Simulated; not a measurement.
# AlGaCl (quartet): inputs that go wrong at a displaced geometry (v1)

3 inputs are run for AlGaCl (quartet) as typed; the log has to tell whether the result can be used and what must change.

The runs use an electronic-structure code, Gaussian basis; the settings change from run to run.

36 further runs of the same task are left out: 11 for a known fault of the program, 13 that didn't finish, 12 set aside as unsound or not needed.

### 1 The geometry

The geometry is a PBE0/def2-TZVP stationary point (not a proven minimum) with its atoms shifted at random (size 0.040 Å). No spin-orbit coupling is included. 

3 atoms, charge 0, spin multiplicity 4.

Atoms are counted from 1 here; the program's logs count them from 0.

Bond lengths: Cl1–Al2 2.080 Å, Al2–Ga3 2.275 Å. Angles: Cl1–Al2–Ga3 177.7°.

### 2 Attempt 1

The input, in.yaml:

```yaml
crystal:
  periodic: [false, false, false]
  atoms:
    - {symbol: Cl, position_ang: [-0.015433, -0.009008, -2.144360]}
    - {symbol: Al, position_ang: [-0.016266, -0.025151, -0.064713]}
    - {symbol: Ga, position_ang: [0.031698, 0.034159, 2.209073]}
basis:
  gaussian: {orbitals: cc-pVDZ}
magnetization: {spin_polarized: false, initial_magnetization: 3}
hamiltonian: {xc: {name: B3LYP}}
correlation: {method: ccsd_t, frozen_orbitals: {Cl: 0}}
scf: {lower_state_search: full}
output: {forces: true}
```

The run is started by

```sh
$ dft run in.yaml --threads 1 --pin off --events-out ev --progress --plain --max-ram 2393MiB
```

Output:

```text
Functional definition: B3LYP
  name "B3LYP"
  cite "Stephens, Devlin, Chabalowski & Frisch, J. Phys. Chem. 98, 11623 (1994) doi:10.1021/j100096a001"
  cite "Becke, Phys. Rev. A 38, 3098 (1988) doi:10.1103/PhysRevA.38.3098"
  cite "Lee, Yang & Parr, Phys. Rev. B 37, 785 (1988) doi:10.1103/PhysRevB.37.785"
  cite "Vosko, Wilk & Nusair, Can. J. Phys. 58, 1200 (1980) doi:10.1139/p80-159"
  parameter a0 = 0.2
  parameter ax = 0.72
  parameter ac = 0.81
  exchange = (1 - a0 - ax)*slater_x + ax*b88_x + a0*exact_x
  correlation = (1 - ac)*vwn_rpa_c + ac*lyp_c
Error: "frozen_orbitals" has no count for Al
```

Run time: 0.06 s. Hardware: 1 thread of Arm Neoverse V1, shared host.

What is wrong: The run was refused. The frozen-orbital counts are incomplete or too large. Cure: leave frozen_orbitals out, or give each element a count that its core has.

### 3 Attempt 2

The input, in.yaml:

```yaml
crystal:
  periodic: [false, false, false]
  atoms:
    - {symbol: Cl, position_ang: [-0.015433, -0.009008, -2.144360]}
    - {symbol: Al, position_ang: [-0.016266, -0.025151, -0.064713]}
    - {symbol: Ga, position_ang: [0.031698, 0.034159, 2.209073]}
basis:
  gaussian: {orbitals: STO-3G}
magnetization: {spin_polarized: false, initial_magnetization: 3}
hamiltonian: {xc: pbe}
correlation: {active_space: {window: {electrons: 5, orbitals: 5}}}
accuracy: high
```

Same command.

Output:

```text
Error: invalid value for `correlation.active_space`: it starts from restricted Hartree–Fock orbitals; set hamiltonian.xc: hf without magnetization.spin_polarized
```

Wall time 0.03 s (1 thread of Arm Neoverse V1, shared host).

Diagnosis: The run was refused. An active space is asked on a functional's orbitals. To mend it, start from Hartree-Fock.

### 4 Attempt 3

The input, in.yaml:

```yaml
crystal:
  periodic: [false, false, false]
  atoms:
    - {symbol: Cl, position_ang: [0.033734, 0.024849, -0.014713]}
    - {symbol: Al, position_ang: [-0.016266, -0.025151, -0.064713]}
    - {symbol: Ga, position_ang: [0.031698, 0.034159, 2.209073]}
basis:
  gaussian: {orbitals: cc-pVDZ}
magnetization: {spin_polarized: true, initial_magnetization: 3}
correlation: {method: bccd_t, electrons: outside_noble_gas}
accuracy: high
output: {forces: true}
```

The command is unchanged.

Output:

```text
Functional definition: HF
  name "HF"
  cite "Fock, Z. Phys. 61, 126 (1930) doi:10.1007/BF01340294"
  parent pbe
  exchange = exact_x
  correlation = 0
1151 factors; integrals over basis functions are off by at most 4.4e-9 eV
mean field evaluation 1: about -49671.8360 eV, gradient 1.1e2 eV
mean field evaluation 2: about -49676.0528 eV, gradient 1.1e2 eV
mean field evaluation 4: about -49686.5819 eV, gradient 3.5e0 eV
mean field evaluation 8: about -49687.1087 eV, gradient 6.7e-1 eV
mean field evaluation 16: about -49687.1939 eV, gradient 1.8e-4 eV
mean field evaluation 32: about -49682.2166 eV, gradient 1.2e0 eV
mean field evaluation 64: about -49686.7394 eV, gradient 3.2e0 eV
mean field evaluation 96: about -49687.1939 eV, gradient 1.9e-6 eV
mean field evaluation 128: about -49686.0953 eV, gradient 5.0e0 eV
mean field evaluation 160: about -49687.0452 eV, gradient 8.0e-7 eV
mean field evaluation 192: about -49687.1932 eV, gradient 2.8e-2 eV
mean field evaluation 224: about -49687.1938 eV, gradient 1.4e-2 eV
mean field evaluation 256: about -49682.9227 eV, gradient 1.4e1 eV
mean field evaluation 288: about -49686.9280 eV, gradient 2.1e0 eV
mean field evaluation 320: about -49686.8221 eV, gradient 6.0e-3 eV
mean field evaluation 352: about -49674.6687 eV, gradient 1.1e2 eV
mean field evaluation 384: about -49687.1934 eV, gradient 2.0e-2 eV
mean field evaluation 416: about -49683.8986 eV, gradient 7.7e0 eV
mean field evaluation 448: about -49686.0495 eV, gradient 1.2e0 eV
mean field evaluation 480: about -49686.1673 eV, gradient 4.4e-1 eV
mean field evaluation 512: about -49686.8416 eV, gradient 2.0e-2 eV
mean field evaluation 544: about -49687.0452 eV, gradient 8.5e-3 eV
mean field evaluation 576: about -49686.8178 eV, gradient 1.9e-1 eV
mean field evaluation 608: about -49686.3851 eV, gradient 4.8e-2 eV
mean field evaluation 640: about -49686.6091 eV, gradient 1.1e0 eV
mean field evaluation 672: about -49686.7084 eV, gradient 3.5e-1 eV
mean field evaluation 704: about -49686.6697 eV, gradient 2.0e-1 eV
mean field evaluation 736: about -49686.2135 eV, gradient 2.0e-1 eV
mean field evaluation 768: about -49686.6541 eV, gradient 2.7e-1 eV
mean field evaluation 800: about -49686.6343 eV, gradient 9.1e-1 eV
Error: SIGTERM received: run cancelled behind 831 evaluations of the mean field
```

It took 79 s on 1 thread of Arm Neoverse V1, shared host.

What is wrong: The run was cut at its time limit. One atom lies on top of another. The shortest distance is 0.09 Å, against 2.08 Å in the geometry of step 1. To mend it, restore its position.

### 5 How the runs ended

| attempt | level | ended | cause | time |
| --- | --- | --- | --- | --- |
| 1 | CCSD(T)/cc-pVDZ | refused | the frozen-orbital counts are incomplete or too large | 0.06 s |
| 2 | CASSCF(5,5)/STO-3G | refused | an active space is asked on a functional's orbitals | 0.03 s |
| 3 | BCCD(T) on UHF/cc-pVDZ | cut at its time limit | one atom lies on top of another | 79 s |

2 refused, 1 cut at its time limit.
